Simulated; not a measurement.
# BFH4O2Si: a spread of methods and bases

How do the results and run time of BFH4O2Si respond when the settings are drawn wide?

Program: an electronic-structure code, Gaussian basis. Level of theory: the settings change from run to run. These are calculated values, not measurements.

## 1. The molecule

An earlier PBE0-D4 in a triple-zeta def2 set relaxation fixed the geometry.

9 atoms, charge 0, spin multiplicity 1.

Atoms are counted from 1 here; the program's logs count them from 0.

Bond lengths: O1–Si2 1.653 Å, O1–H6 0.958 Å, Si2–B3 2.035 Å, Si2–H7 1.484 Å, Si2–H8 1.493 Å, B3–O4 1.347 Å, B3–F5 1.342 Å, O4–H9 0.965 Å. Angles: Si2–O1–H6 117.1°, O1–Si2–B3 110.9°, O1–Si2–H7 106.4°, O1–Si2–H8 111.4°, B3–Si2–H7 111.6°, B3–Si2–H8 108.7°, H7–Si2–H8 107.8°, Si2–B3–O4 121.6°, Si2–B3–F5 119.7°, O4–B3–F5 118.7°, B3–O4–H9 113.7°.

## 2. r2SCANh/aug-cc-pVTZ

Options: charge +1, multiplicity 2, atoms shaken by 0.08 Å.

Input file in.yaml:

```yaml
crystal:
  periodic: [false, false, false]
  atoms:
    - {symbol: O, position_ang: [1.180227, 0.589546, 1.691506]}
    - {symbol: Si, position_ang: [0.900211, -0.605818, 0.547985]}
    - {symbol: B, position_ang: [-0.836857, 0.214927, -0.661960]}
    - {symbol: O, position_ang: [-1.064604, -0.311548, -1.920549]}
    - {symbol: F, position_ang: [-1.456410, 1.300928, -0.225652]}
    - {symbol: H, position_ang: [0.343164, 1.162160, 2.065355]}
    - {symbol: H, position_ang: [1.960890, -0.643843, -0.318984]}
    - {symbol: H, position_ang: [0.673594, -1.933384, 1.022424]}
    - {symbol: H, position_ang: [-1.750631, -0.162441, -2.258413]}
basis:
  gaussian: {orbitals: aug-cc-pVTZ}
total_charge: 1
magnetization: {spin_polarized: true, initial_magnetization: 1}
hamiltonian: {xc: {name: r2SCANh}}
```

Launch:

```console
$ dft run in.yaml --threads 2 --pin off --events-out ev --progress --plain --max-ram 4352MiB
```

Standard output:

```text
Functional definition: r2SCANh
  name "r2SCANh"
  cite "Bursch, Neugebauer, Ehlert & Grimme, J. Chem. Phys. 156, 134105 (2022) doi:10.1063/5.0086040"
  cite "Furness, Kaplan, Ning, Perdew & Sun, J. Phys. Chem. Lett. 11, 8208 (2020) doi:10.1021/acs.jpclett.0c02405"
  cite "Furness, Kaplan, Ning, Perdew & Sun, J. Phys. Chem. Lett. 11, 9248 (2020) doi:10.1021/acs.jpclett.0c03077"
  parent r2scan
  parameter a = 0.1
  parameter k0 = 0.174
  parameter k1 = 0.065
  parameter a1 = 4.9479
  exchange = (1 - a)*r2scan_x(k0 = k0, k1 = k1, a1 = a1) + a*exact_x
  correlation = r2scan_c
1469 factors; their error is unknown
mean field evaluation 1: about -15401.8408 eV, gradient 8.0e1 eV
mean field evaluation 2: about -15320.9242 eV, gradient 1.5e2 eV
mean field evaluation 4: about -15419.6887 eV, gradient 1.8e1 eV
mean field evaluation 8: about -15420.6352 eV, gradient 2.7e-1 eV
mean field evaluation 16: about -15420.6378 eV, gradient 2.2e-3 eV
mean field -15420.63777529 eV, -566.6979857583 hartree, gradient 4.0e-5 eV, S^2 0.758292; 2 other end points of the search recorded, 0 dependent functions left out
reference -15420.63779412 eV, -566.6979864501 hartree; 24, 23 occupied and 302, 303 virtual orbitals, 1469 factors
Total energy: -15420.63779412 eV, -566.6979864501 hartree
```

It took 37 s on 2 threads of Arm Neoverse V2, shared host; peak memory 1.4 GiB.

⟨S²⟩ 0.758.

## 3. B2GP-PLYP/def2-mTZVP

Options: finite nuclei, relativity set to none.

Input file in.yaml:

```yaml
crystal:
  periodic: [false, false, false]
  atoms:
    - {symbol: O, position_ang: [1.152495, 0.650068, 1.702950]}
    - {symbol: Si, position_ang: [0.837636, -0.439796, 0.500221]}
    - {symbol: B, position_ang: [-0.701493, 0.193996, -0.670946]}
    - {symbol: O, position_ang: [-0.967976, -0.381619, -1.858983]}
    - {symbol: F, position_ang: [-1.488497, 1.196945, -0.250389]}
    - {symbol: H, position_ang: [0.401036, 1.098109, 2.092888]}
    - {symbol: H, position_ang: [2.093272, -0.579781, -0.278072]}
    - {symbol: H, position_ang: [0.493293, -1.781609, 1.056345]}
    - {symbol: H, position_ang: [-1.731266, -0.002612, -2.311113]}
basis:
  gaussian: {orbitals: def2-mTZVP, nuclear_model: gaussian}
hamiltonian: {xc: {name: B2GP-PLYP}, pseudopotentials: {relativity: none}}
output: {forces: true}
```

Same command.

Standard output, cut to the lines that bear on the results:

```text
Functional definition: B2GP-PLYP
  name "B2GP-PLYP"
  cite "Karton, Tarnopolsky, Lamère, Schatz & Martin, J. Phys. Chem. A 112, 12868 (2008) doi:10.1021/jp801805p"
  cite "Becke, Phys. Rev. A 38, 3098 (1988) doi:10.1103/PhysRevA.38.3098"
  cite "Lee, Yang & Parr, Phys. Rev. B 37, 785 (1988) doi:10.1103/PhysRevB.37.785"
[...]
1072 factors; integrals over basis functions are off by at most 9.4e-4 eV
[...]
mean field -15415.94811446 eV, -566.5256439015 hartree, gradient 5.7e-6 eV, S^2 0.000000; 0 other end points of the search recorded, 0 dependent functions left out
9 core orbitals not correlated: weight in the atoms' cores, before any rotation towards them, 1.000 or more for the frozen orbitals, at most 0.000 for the correlated occupied ones
reference -15415.94823263 eV, -566.5256482441 hartree; 15, 15 occupied and 96, 96 virtual orbitals, 1072 factors
second order -23.66744993 eV of doubles, -0.00000000 eV of singles
[...]
Total energy: -15424.46851460 eV, -566.8387628314 hartree
Atom 0 at     1.152495     0.650068     1.702950 Å, force     0.225673     0.092258     0.104327 eV/Å
Atom 1 at     0.837636    -0.439796     0.500221 Å, force     0.018761    -0.386722    -0.277163 eV/Å
Atom 2 at    -0.701493     0.193996    -0.670946 Å, force     0.210116    -0.095934     0.127462 eV/Å
Atom 3 at    -0.967976    -0.381619    -1.858983 Å, force     0.124362    -0.159856    -0.076746 eV/Å
Atom 4 at    -1.488497     1.196945    -0.250389 Å, force    -0.145209     0.183300     0.080056 eV/Å
Atom 5 at     0.401036     1.098109     2.092888 Å, force    -0.174534     0.141267     0.137829 eV/Å
Atom 6 at     2.093272    -0.579781    -0.278072 Å, force    -0.123731     0.018993     0.084776 eV/Å
Atom 7 at     0.493293    -1.781609     1.056345 Å, force     0.039548     0.133902    -0.056588 eV/Å
Atom 8 at    -1.731266    -0.002612    -2.311113 Å, force    -0.174985     0.072793    -0.123954 eV/Å
Dipole moment:    -0.423459     0.066047    -0.181796 e Å
```

Run time: 7 s. Hardware: 2 threads of Arm Neoverse V2, shared host.

Largest force 0.476 eV/Å, dipole 2.24 D.

## 4. BHLYP/def2-TZVP

Set apart from the defaults: multiplicity 3, atoms shaken by 0.03 Å, a point charge of -1.00 e beside it, D3(BJ) with three-body dispersion, high accuracy.

Input file in.yaml:

```yaml
crystal:
  periodic: [false, false, false]
  atoms:
    - {symbol: O, position_ang: [1.131821, 0.704059, 1.709693]}
    - {symbol: Si, position_ang: [0.863677, -0.417403, 0.501431]}
    - {symbol: B, position_ang: [-0.699795, 0.172602, -0.676917]}
    - {symbol: O, position_ang: [-0.988583, -0.426309, -1.876625]}
    - {symbol: F, position_ang: [-1.447466, 1.207959, -0.256881]}
    - {symbol: H, position_ang: [0.324578, 1.138625, 2.052384]}
    - {symbol: H, position_ang: [2.093211, -0.531377, -0.242282]}
    - {symbol: H, position_ang: [0.489514, -1.760766, 1.100716]}
    - {symbol: H, position_ang: [-1.684512, 0.009794, -2.292659]}
basis:
  gaussian: {orbitals: def2-TZVP, point_charges: [{charge: -1.00, position_ang: [5.224, 0.475, -0.780]}]}
magnetization: {spin_polarized: true, initial_magnetization: 2}
hamiltonian: {xc: {name: BHLYP}, dispersion: d3bjatm}
accuracy: high
output: {forces: true}
```

Launched as before.

Standard output, cut to the lines that bear on the results:

```text
Functional definition: BHLYP
  name "BHLYP"
  cite "Becke, J. Chem. Phys. 98, 1372 (1993) doi:10.1063/1.464304"
  cite "Becke, Phys. Rev. A 38, 3098 (1988) doi:10.1103/PhysRevA.38.3098"
  cite "Lee, Yang & Parr, Phys. Rev. B 37, 785 (1988) doi:10.1103/PhysRevB.37.785"
[...]
3297 factors; integrals over basis functions are off by at most 2.6e-8 eV
[...]
mean field -15428.88642851 eV, -567.0011181729 hartree, gradient 7.7e-8 eV, S^2 2.008107; 0 other end points of the search recorded, 0 dependent functions left out
[...]
reference -15428.88645836 eV, -567.0011192698 hartree; 25, 23 occupied and 160, 162 virtual orbitals, 3297 factors
Total energy: -15429.10277385 eV, -567.0090687177 hartree
Atom 0 at     1.131821     0.704059     1.709693 Å, force    -2.016224    -0.270923    -0.780238 eV/Å
Atom 1 at     0.863677    -0.417403     0.501431 Å, force     1.130267     0.330285     1.750503 eV/Å
Atom 2 at    -0.699795     0.172602    -0.676917 Å, force    -0.837152     0.426715    -0.520207 eV/Å
Atom 3 at    -0.988583    -0.426309    -1.876625 Å, force     1.731475    -1.586513     0.523014 eV/Å
Atom 4 at    -1.447466     1.207959    -0.256881 Å, force    -0.019547     0.576100     0.798401 eV/Å
Atom 5 at     0.324578     1.138625     2.052384 Å, force     1.154258    -0.600329    -0.272216 eV/Å
Atom 6 at     2.093211    -0.531377    -0.242282 Å, force     0.391712    -0.087198    -0.529664 eV/Å
Atom 7 at     0.489514    -1.760766     1.100716 Å, force    -0.098863     0.392429    -0.082719 eV/Å
Atom 8 at    -1.684512     0.009794    -2.292659 Å, force    -1.335538     0.881247    -0.911622 eV/Å
Dipole moment:     0.233770    -0.013210     0.128266 e Å
```

Wall time 29 s (2 threads of Arm Neoverse V2, shared host); peak memory 1.1 GiB.

Largest force 2.406 eV/Å, dipole 1.28 D, ⟨S²⟩ 2.008.

## 5. revPBE0/def2-mTZVP

Set apart from the defaults: multiplicity 3, D3(BJ) with three-body dispersion.

Input file in.yaml:

```yaml
crystal:
  periodic: [false, false, false]
  atoms:
    - {symbol: O, position_ang: [1.152495, 0.650068, 1.702950]}
    - {symbol: Si, position_ang: [0.837636, -0.439796, 0.500221]}
    - {symbol: B, position_ang: [-0.701493, 0.193996, -0.670946]}
    - {symbol: O, position_ang: [-0.967976, -0.381619, -1.858983]}
    - {symbol: F, position_ang: [-1.488497, 1.196945, -0.250389]}
    - {symbol: H, position_ang: [0.401036, 1.098109, 2.092888]}
    - {symbol: H, position_ang: [2.093272, -0.579781, -0.278072]}
    - {symbol: H, position_ang: [0.493293, -1.781609, 1.056345]}
    - {symbol: H, position_ang: [-1.731266, -0.002612, -2.311113]}
basis:
  gaussian: {orbitals: def2-mTZVP}
magnetization: {spin_polarized: true, initial_magnetization: 2}
hamiltonian: {xc: {name: revPBE0}, dispersion: d3bjatm}
output: {forces: true}
```

Same command.

Standard output, cut to the lines that bear on the results:

```text
Functional definition: revPBE0
  name "revPBE0"
  cite "Zhang & Yang, Phys. Rev. Lett. 80, 890 (1998) doi:10.1103/PhysRevLett.80.890"
  cite "Adamo & Barone, J. Chem. Phys. 110, 6158 (1999) doi:10.1063/1.478522"
  cite "Perdew, Burke & Ernzerhof, Phys. Rev. Lett. 77, 3865 (1996) doi:10.1103/PhysRevLett.77.3865"
[...]
1020 factors; their error is unknown
[...]
mean field -15426.15077040 eV, -566.9005845917 hartree, gradient 2.5e-5 eV, S^2 2.005143; 2 other end points of the search recorded, 0 dependent functions left out
[...]
reference -15426.15081515 eV, -566.9005862360 hartree; 25, 23 occupied and 95, 97 virtual orbitals, 1020 factors
Total energy: -15426.47776857 eV, -566.9126015529 hartree
Atom 0 at     1.152495     0.650068     1.702950 Å, force    -0.182506    -0.182402    -0.596586 eV/Å
Atom 1 at     0.837636    -0.439796     0.500221 Å, force     0.714863     0.065975     0.240337 eV/Å
Atom 2 at    -0.701493     0.193996    -0.670946 Å, force    -0.592593     0.905745    -0.008722 eV/Å
Atom 3 at    -0.967976    -0.381619    -1.858983 Å, force     0.345107    -1.485138    -1.622995 eV/Å
Atom 4 at    -1.488497     1.196945    -0.250389 Å, force    -0.215270     0.969784     1.267161 eV/Å
Atom 5 at     0.401036     1.098109     2.092888 Å, force    -0.236338     0.075903     0.371155 eV/Å
Atom 6 at     2.093272    -0.579781    -0.278072 Å, force     0.097046    -0.104814    -0.148304 eV/Å
Atom 7 at     0.493293    -1.781609     1.056345 Å, force    -0.093959    -0.236090     0.304160 eV/Å
Atom 8 at    -1.731266    -0.002612    -2.311113 Å, force     0.163651    -0.008964     0.193795 eV/Å
Dipole moment:    -0.084993    -0.036606     0.206447 e Å
```

It took 4.8 s on 2 threads of Arm Neoverse V2, shared host.

Largest force 2.227 eV/Å, dipole 1.09 D, ⟨S²⟩ 2.005.

## 6. B2PLYP/def2-TZVP

Options: multiplicity 3, coordinates scaled by 0.96, the search for lower states set to off.

Input file in.yaml:

```yaml
crystal:
  periodic: [false, false, false]
  atoms:
    - {symbol: O, position_ang: [1.106395, 0.624066, 1.634832]}
    - {symbol: Si, position_ang: [0.804131, -0.422204, 0.480212]}
    - {symbol: B, position_ang: [-0.673433, 0.186236, -0.644108]}
    - {symbol: O, position_ang: [-0.929257, -0.366354, -1.784624]}
    - {symbol: F, position_ang: [-1.428957, 1.149067, -0.240373]}
    - {symbol: H, position_ang: [0.384995, 1.054185, 2.009172]}
    - {symbol: H, position_ang: [2.009541, -0.556590, -0.266950]}
    - {symbol: H, position_ang: [0.473561, -1.710344, 1.014092]}
    - {symbol: H, position_ang: [-1.662015, -0.002508, -2.218669]}
basis:
  gaussian: {orbitals: def2-TZVP}
magnetization: {spin_polarized: true, initial_magnetization: 2}
hamiltonian: {xc: {name: B2PLYP}}
scf: {lower_state_search: off}
output: {forces: true}
```

Launched as before.

Standard output, cut to the lines that bear on the results:

```text
Functional definition: B2PLYP
  name "B2PLYP"
  cite "Grimme, J. Chem. Phys. 124, 034108 (2006) doi:10.1063/1.2148954"
  cite "Becke, Phys. Rev. A 38, 3098 (1988) doi:10.1103/PhysRevA.38.3098"
  cite "Lee, Yang & Parr, Phys. Rev. B 37, 785 (1988) doi:10.1103/PhysRevB.37.785"
[...]
1236 factors; integrals over basis functions are off by at most 9.4e-4 eV
[...]
mean field -15415.37114574 eV, -566.5044406921 hartree, gradient 5.0e-6 eV, S^2 2.007529; 0 other end points of the search recorded, 0 dependent functions left out
9 core orbitals not correlated: weight in the atoms' cores, before any rotation towards them, 1.000 or more for the frozen orbitals, at most 0.000 for the correlated occupied ones
reference -15415.37130916 eV, -566.5044466977 hartree; 16, 14 occupied and 160, 162 virtual orbitals, 1236 factors
second order -29.68366033 eV of doubles, -0.00000000 eV of singles
[...]
Atom 0 at     1.106395     0.624066     1.634832 Å, force     1.710228     0.187138     0.057661 eV/Å
Atom 1 at     0.804131    -0.422204     0.480212 Å, force     0.884921    -0.801139    -0.335431 eV/Å
Atom 2 at    -0.673433     0.186236    -0.644108 Å, force     0.651780     0.515798     1.044810 eV/Å
Atom 3 at    -0.929257    -0.366354    -1.784624 Å, force     1.373869    -3.539773    -3.216463 eV/Å
Atom 4 at    -1.428957     1.149067    -0.240373 Å, force    -1.795924     3.105164     2.243135 eV/Å
Atom 5 at     0.384995     1.054185     2.009172 Å, force    -1.874113     1.268241     1.431034 eV/Å
Atom 6 at     2.009541    -0.556590    -0.266950 Å, force     0.983636    -0.227126    -0.815256 eV/Å
Atom 7 at     0.473561    -1.710344     1.014092 Å, force    -0.386208    -1.196375     0.622283 eV/Å
Atom 8 at    -1.662015    -0.002508    -2.218669 Å, force    -1.548190     0.688072    -1.031774 eV/Å
Dipole moment:    -0.192238     0.032865     0.142856 e Å
Checks for a lower state left out: starts, cluster_reference, orbital_swaps, neighbouring_geometries, increment
```

Wall time 28 s (2 threads of Arm Neoverse V2, shared host); peak memory 0.96 GiB.

Largest force 4.976 eV/Å, dipole 1.16 D, ⟨S²⟩ 2.008.

(Part 1 of 2 ends here.)
